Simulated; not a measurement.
# C₂H₁₀GeN₂: a short trajectory

What does C₂H₁₀GeN₂ do in its first 15 fs at constant energy, with the temperature set to 300 K?

Program: an electronic-structure code, Gaussian basis. Level of theory: r2SCAN/def2-SVP with D4 dispersion. These are calculated values, not measurements.

**1. The geometry**

An earlier PBE0-D4 in a triple-zeta def2 set relaxation fixed the geometry.

SMILES `[CH3][Ge]([CH3])([NH2])[NH2]`, 15 atoms, charge 0, spin multiplicity 1.

Atoms are counted from 1 here; the program's logs count them from 0.

Bond lengths: C1–Ge2 1.954 Å, C1–H6 1.092 Å, C1–H7 1.092 Å, C1–H8 1.091 Å, Ge2–C3 1.954 Å, Ge2–N4 1.840 Å, Ge2–N5 1.840 Å, C3–H9 1.092 Å, C3–H10 1.092 Å, C3–H11 1.091 Å, N4–H12 1.010 Å, N4–H13 1.010 Å, N5–H14 1.010 Å, N5–H15 1.010 Å. Angles: Ge2–C1–H6 110.5°, Ge2–C1–H7 110.9°, Ge2–C1–H8 110.0°, H6–C1–H7 108.2°, H6–C1–H8 108.7°, H7–C1–H8 108.5°, C1–Ge2–C3 111.1°, C1–Ge2–N4 105.8°, C1–Ge2–N5 115.9°, C3–Ge2–N4 115.9°, C3–Ge2–N5 105.8°, N4–Ge2–N5 102.3°, Ge2–C3–H9 110.5°, Ge2–C3–H10 110.9°, Ge2–C3–H11 110.0°, H9–C3–H10 108.2°, H9–C3–H11 108.7°, H10–C3–H11 108.5° and more.

**2. The run**

in.yaml reads:

```yaml
crystal:
  periodic: [false, false, false]
  atoms:
    - {symbol: C, position_ang: [-1.763699, -0.557538, 0.159543]}
    - {symbol: Ge, position_ang: [0.041236, 0.178387, 0.024486]}
    - {symbol: C, position_ang: [1.344508, -1.221349, -0.375318]}
    - {symbol: N, position_ang: [0.318540, 1.114175, 1.583906]}
    - {symbol: N, position_ang: [0.287990, 1.473677, -1.258376]}
    - {symbol: H, position_ang: [-2.044176, -1.054739, -0.770822]}
    - {symbol: H, position_ang: [-1.826603, -1.288444, 0.968979]}
    - {symbol: H, position_ang: [-2.478289, 0.242575, 0.358514]}
    - {symbol: H, position_ang: [1.327707, -1.991231, 0.398280]}
    - {symbol: H, position_ang: [1.123855, -1.696536, -1.333900]}
    - {symbol: H, position_ang: [2.347305, -0.794085, -0.422776]}
    - {symbol: H, position_ang: [0.108943, 0.613236, 2.435393]}
    - {symbol: H, position_ang: [1.235623, 1.530812, 1.663967]}
    - {symbol: H, position_ang: [-0.347380, 2.256386, -1.189742]}
    - {symbol: H, position_ang: [0.302440, 1.143973, -2.212834]}
basis:
  gaussian: {orbitals: def2-SVP}
hamiltonian: {xc: {name: r2SCAN}, dispersion: d4}
md: {timestep: 0.5 fs, n_steps: 30, ensemble: nve, temperature: 300, initial_velocities: maxwell_boltzmann, seed: 412}
```

The run is started by

```bash
dft run in.yaml --threads 4 --pin off --events-out ev --progress --plain --max-ram 11315MiB
```

What it wrote:

```text
Functional definition: r2SCAN
  name "r2SCAN"
  cite "Furness, Kaplan, Ning, Perdew & Sun, J. Phys. Chem. Lett. 11, 8208 (2020) doi:10.1021/acs.jpclett.0c02405"
  cite "Furness, Kaplan, Ning, Perdew & Sun, J. Phys. Chem. Lett. 11, 9248 (2020) doi:10.1021/acs.jpclett.0c03077"
  parent r2scan
  parameter k0 = 0.174
  parameter k1 = 0.065
  parameter a1 = 4.9479
  exchange = r2scan_x(k0 = k0, k1 = k1, a1 = a1)
  correlation = r2scan_c
1591 factors; their error is unknown
mean field evaluation 1: about -61702.4238 eV, gradient 9.7e1 eV
mean field evaluation 2: about -61681.1498 eV, gradient 1.3e2 eV
mean field evaluation 4: about -61722.3082 eV, gradient 6.9e0 eV
mean field evaluation 8: about -61722.4291 eV, gradient 6.8e-2 eV
mean field evaluation 16: about -61722.3498 eV, gradient 2.1e-5 eV
mean field -61722.34978356 eV, -2268.2545176344 hartree, gradient 2.1e-5 eV, S^2 0.000000; 0 other end points of the search recorded, 0 dependent functions left out
the calculation of the forces begins
reference -61722.34979498 eV, -2268.2545180542 hartree; 34, 34 occupied and 104, 104 virtual orbitals, 1591 factors
md step     0: t =     0.00 fs  T =   300.0 K  F+E_penalty+E_count = -61722.43074857 eV  E_kin = 0.504114 eV  conserved = -61721.92663457 eV  (27 SCF iters)
these checks for a lower state are left out or cut short: starts, cluster_reference, orbital_swaps, neighbouring_geometries, increment
1591 factors; their error is unknown
mean field -61722.32540554 eV, -2268.2536217590 hartree, gradient 2.5e-5 eV, S^2 0.000000; 0 other end points of the search recorded, 0 dependent functions left out
the calculation of the forces begins
reference -61722.32541697 eV, -2268.2536221787 hartree; 34, 34 occupied and 104, 104 virtual orbitals, 1591 factors
md step     1: t =     0.50 fs  T =   285.8 K  F+E_penalty+E_count = -61722.40643281 eV  E_kin = 0.480303 eV  conserved = -61721.92612976 eV  (30 SCF iters)
these checks for a lower state are left out or cut short: starts, cluster_reference, orbital_swaps, neighbouring_geometries, increment
1591 factors; their error is unknown
mean field -61722.27017666 eV, -2268.2515921348 hartree, gradient 2.6e-5 eV, S^2 0.000000; 0 other end points of the search recorded, 0 dependent functions left out
the calculation of the forces begins
reference -61722.27018809 eV, -2268.2515925549 hartree; 34, 34 occupied and 104, 104 virtual orbitals, 1591 factors
md step     2: t =     1.00 fs  T =   253.8 K  F+E_penalty+E_count = -61722.35125902 eV  E_kin = 0.426470 eV  conserved = -61721.92478870 eV  (30 SCF iters)
[... from here on, the SCF cycles and remarks between the steps are left out ...]
md step     3: t =     1.50 fs  T =   216.1 K  F+E_penalty+E_count = -61722.28635082 eV  E_kin = 0.363142 eV  conserved = -61721.92320877 eV  (30 SCF iters)
md step     4: t =     2.00 fs  T =   186.9 K  F+E_penalty+E_count = -61722.23620666 eV  E_kin = 0.314036 eV  conserved = -61721.92217112 eV  (31 SCF iters)
md step     5: t =     2.50 fs  T =   175.4 K  F+E_penalty+E_count = -61722.21691298 eV  E_kin = 0.294758 eV  conserved = -61721.92215475 eV  (32 SCF iters)
md step     6: t =     3.00 fs  T =   182.1 K  F+E_penalty+E_count = -61722.22895005 eV  E_kin = 0.305926 eV  conserved = -61721.92302409 eV  (32 SCF iters)
md step     7: t =     3.50 fs  T =   199.3 K  F+E_penalty+E_count = -61722.25907254 eV  E_kin = 0.334882 eV  conserved = -61721.92419022 eV  (32 SCF iters)
md step     8: t =     4.00 fs  T =   216.6 K  F+E_penalty+E_count = -61722.28900169 eV  E_kin = 0.363933 eV  conserved = -61721.92506835 eV  (31 SCF iters)
md step     9: t =     4.50 fs  T =   225.5 K  F+E_penalty+E_count = -61722.30435285 eV  E_kin = 0.378951 eV  conserved = -61721.92540148 eV  (30 SCF iters)
md step    10: t =     5.00 fs  T =   222.4 K  F+E_penalty+E_count = -61722.29893669 eV  E_kin = 0.373683 eV  conserved = -61721.92525320 eV  (30 SCF iters)
md step    11: t =     5.50 fs  T =   207.9 K  F+E_penalty+E_count = -61722.27421272 eV  E_kin = 0.349389 eV  conserved = -61721.92482363 eV  (30 SCF iters)
md step    12: t =     6.00 fs  T =   185.8 K  F+E_penalty+E_count = -61722.23644440 eV  E_kin = 0.312155 eV  conserved = -61721.92428933 eV  (31 SCF iters)
md step    13: t =     6.50 fs  T =   160.8 K  F+E_penalty+E_count = -61722.19395206 eV  E_kin = 0.270201 eV  conserved = -61721.92375134 eV  (31 SCF iters)
md step    14: t =     7.00 fs  T =   138.1 K  F+E_penalty+E_count = -61722.15535357 eV  E_kin = 0.232083 eV  conserved = -61721.92327047 eV  (31 SCF iters)
md step    15: t =     7.50 fs  T =   122.3 K  F+E_penalty+E_count = -61722.12838374 eV  E_kin = 0.205458 eV  conserved = -61721.92292542 eV  (31 SCF iters)
md step    16: t =     8.00 fs  T =   116.5 K  F+E_penalty+E_count = -61722.11852337 eV  E_kin = 0.195694 eV  conserved = -61721.92282983 eV  (31 SCF iters)
md step    17: t =     8.50 fs  T =   121.5 K  F+E_penalty+E_count = -61722.12724193 eV  E_kin = 0.204162 eV  conserved = -61721.92308033 eV  (30 SCF iters)
md step    18: t =     9.00 fs  T =   135.1 K  F+E_penalty+E_count = -61722.15063577 eV  E_kin = 0.226970 eV  conserved = -61721.92366527 eV  (31 SCF iters)
md step    19: t =     9.50 fs  T =   152.0 K  F+E_penalty+E_count = -61722.17976750 eV  E_kin = 0.255355 eV  conserved = -61721.92441269 eV  (31 SCF iters)
md step    20: t =    10.00 fs  T =   165.6 K  F+E_penalty+E_count = -61722.20337515 eV  E_kin = 0.278327 eV  conserved = -61721.92504861 eV  (30 SCF iters)
md step    21: t =    10.50 fs  T =   170.6 K  F+E_penalty+E_count = -61722.21204548 eV  E_kin = 0.286710 eV  conserved = -61721.92533581 eV  (30 SCF iters)
md step    22: t =    11.00 fs  T =   164.6 K  F+E_penalty+E_count = -61722.20180045 eV  E_kin = 0.276616 eV  conserved = -61721.92518445 eV  (30 SCF iters)
md step    23: t =    11.50 fs  T =   149.2 K  F+E_penalty+E_count = -61722.17544373 eV  E_kin = 0.250780 eV  conserved = -61721.92466334 eV  (30 SCF iters)
md step    24: t =    12.00 fs  T =   129.4 K  F+E_penalty+E_count = -61722.14144221 eV  E_kin = 0.217489 eV  conserved = -61721.92395341 eV  (30 SCF iters)
md step    25: t =    12.50 fs  T =   111.7 K  F+E_penalty+E_count = -61722.11098137 eV  E_kin = 0.187663 eV  conserved = -61721.92331874 eV  (31 SCF iters)
md step    26: t =    13.00 fs  T =   101.6 K  F+E_penalty+E_count = -61722.09381524 eV  E_kin = 0.170784 eV  conserved = -61721.92303126 eV  (31 SCF iters)
md step    27: t =    13.50 fs  T =   101.8 K  F+E_penalty+E_count = -61722.09419490 eV  E_kin = 0.170989 eV  conserved = -61721.92320579 eV  (31 SCF iters)
md step    28: t =    14.00 fs  T =   110.4 K  F+E_penalty+E_count = -61722.10924747 eV  E_kin = 0.185555 eV  conserved = -61721.92369252 eV  (31 SCF iters)
md step    29: t =    14.50 fs  T =   123.2 K  F+E_penalty+E_count = -61722.13121316 eV  E_kin = 0.207021 eV  conserved = -61721.92419195 eV  (31 SCF iters)
these checks for a lower state are left out or cut short: starts, cluster_reference, orbital_swaps, neighbouring_geometries, increment
1591 factors; their error is unknown
mean field -61722.07041450 eV, -2268.2442510109 hartree, gradient 2.7e-5 eV, S^2 0.000000; 0 other end points of the search recorded, 0 dependent functions left out
the calculation of the forces begins
reference -61722.07042595 eV, -2268.2442514318 hartree; 34, 34 occupied and 104, 104 virtual orbitals, 1591 factors
1591 factors; their error is unknown
mean field evaluation 256: about -61722.1430 eV, gradient 3.7e-1 eV
mean field -61722.07041450 eV, -2268.2442510109 hartree, gradient 2.7e-5 eV, S^2 0.000000; 1 other end points of the search recorded, 0 dependent functions left out
the calculation of the forces begins
reference -61722.07042595 eV, -2268.2442514318 hartree; 34, 34 occupied and 104, 104 virtual orbitals, 1591 factors
md step    30: t =    15.00 fs  T =   135.3 K  F+E_penalty+E_count = -61722.15189533 eV  E_kin = 0.227414 eV  conserved = -61721.92448090 eV  (30 SCF iters)
Total energy: -61722.15190679 eV, -2268.2472457972 hartree
Atom 0 at    -1.748708    -0.565472     0.137915 Å, force    -0.596100     0.885725     0.155588 eV/Å
Atom 1 at     0.025742     0.189075     0.032247 Å, force    -0.473640    -0.267783    -0.044184 eV/Å
Atom 2 at     1.301935    -1.176672    -0.399183 Å, force     1.593944    -0.976152     0.150662 eV/Å
Atom 3 at     0.367459     1.050155     1.586579 Å, force     0.226315     0.538019    -0.130559 eV/Å
Atom 4 at     0.341081     1.447975    -1.255330 Å, force    -1.043382     0.505726    -1.304206 eV/Å
Atom 5 at    -1.915343    -1.206407    -0.718434 Å, force    -0.136268    -0.429659    -0.478707 eV/Å
Atom 6 at    -1.797235    -1.174369     1.040122 Å, force    -0.194333    -0.259915     0.342608 eV/Å
Atom 7 at    -2.564221     0.201125     0.164858 Å, force     0.477038    -0.398635     0.084706 eV/Å
Atom 8 at     1.400568    -1.880951     0.479503 Å, force    -0.019917     0.485210    -0.665710 eV/Å
Atom 9 at     1.229249    -1.827481    -1.331570 Å, force    -0.147579     0.913734     0.845249 eV/Å
Atom 10 at     2.264208    -0.572823    -0.435094 Å, force    -0.620437    -0.825142    -0.127901 eV/Å
Atom 11 at     0.156202     0.655820     2.497414 Å, force     0.233415     0.099464    -0.070649 eV/Å
Atom 12 at     1.169945     1.686473     1.545998 Å, force    -0.297118    -0.351499     0.407109 eV/Å
Atom 13 at    -0.426730     2.160482    -1.262181 Å, force     0.793979    -0.578387    -0.041472 eV/Å
Atom 14 at     0.260349     0.958951    -2.182152 Å, force     0.204084     0.659293     0.877466 eV/Å
Dipole moment:    -0.137462    -0.128310     0.033570 e Å
```

It took 1.9 min on 4 threads of Arm Neoverse V2, shared host.

**3. The trajectory**

One row in 2; energies are counted from the first frame:

| time (fs) | T (K) | potential (meV) | conserved (meV) | C1–H6 (Å) |
| --- | --- | --- | --- | --- |
| 0.0 | 300 | 0.0 | 0.00 | 1.092 |
| 1.0 | 254 | 79.5 | 1.85 | 1.055 |
| 2.0 | 187 | 194.5 | 4.46 | 1.037 |
| 3.0 | 182 | 201.8 | 3.61 | 1.045 |
| 4.0 | 217 | 141.7 | 1.57 | 1.075 |
| 5.0 | 222 | 131.8 | 1.38 | 1.116 |
| 6.0 | 186 | 194.3 | 2.35 | 1.152 |
| 7.0 | 138 | 275.4 | 3.37 | 1.174 |
| 8.0 | 116 | 312.2 | 3.81 | 1.176 |
| 9.0 | 135 | 280.1 | 2.97 | 1.158 |
| 10.0 | 166 | 227.4 | 1.59 | 1.124 |
| 11.0 | 165 | 228.9 | 1.45 | 1.082 |
| 12.0 | 129 | 289.3 | 2.68 | 1.048 |
| 13.0 | 102 | 336.9 | 3.60 | 1.035 |
| 14.0 | 110 | 321.5 | 2.94 | 1.048 |
| 15.0 | 135 | 278.9 | 2.15 | 1.083 |

Positions (Å) and forces (eV/Å) at 15.0 fs:

```xyz
15

C    -1.749   -0.565    0.138   -0.596    0.886    0.156
Ge    0.026    0.189    0.032   -0.474   -0.268   -0.044
C     1.302   -1.177   -0.399    1.594   -0.976    0.151
N     0.367    1.050    1.587    0.226    0.538   -0.131
N     0.341    1.448   -1.255   -1.043    0.506   -1.304
H    -1.915   -1.206   -0.718   -0.136   -0.430   -0.479
H    -1.797   -1.174    1.040   -0.194   -0.260    0.343
H    -2.564    0.201    0.165    0.477   -0.399    0.085
H     1.401   -1.881    0.480   -0.020    0.485   -0.666
H     1.229   -1.827   -1.332   -0.148    0.914    0.845
H     2.264   -0.573   -0.435   -0.620   -0.825   -0.128
H     0.156    0.656    2.497    0.233    0.099   -0.071
H     1.170    1.686    1.546   -0.297   -0.351    0.407
H    -0.427    2.160   -1.262    0.794   -0.578   -0.041
H     0.260    0.959   -2.182    0.204    0.659    0.877
```

**4. What came out**

| quantity | value |
| --- | --- |
| length | 30 steps of 0.5 fs |
| temperature, first and last frame | 300, 135 K |
| temperature, second half | mean 132 K, from 102 to 171 K |
| swing of the potential | 337 meV |
| largest change of the conserved energy | 4.48 meV |
| range of C1–H6 | 1.035 to 1.178 Å |

**Reading.** The conserved energy moves by 4.48 meV, 1.3 % of the potential's swing, so the step is short enough for this stretch. C1–H6 swings most, by 0.14 Å; no bond breaks. A run of 15 fs gives no averages.
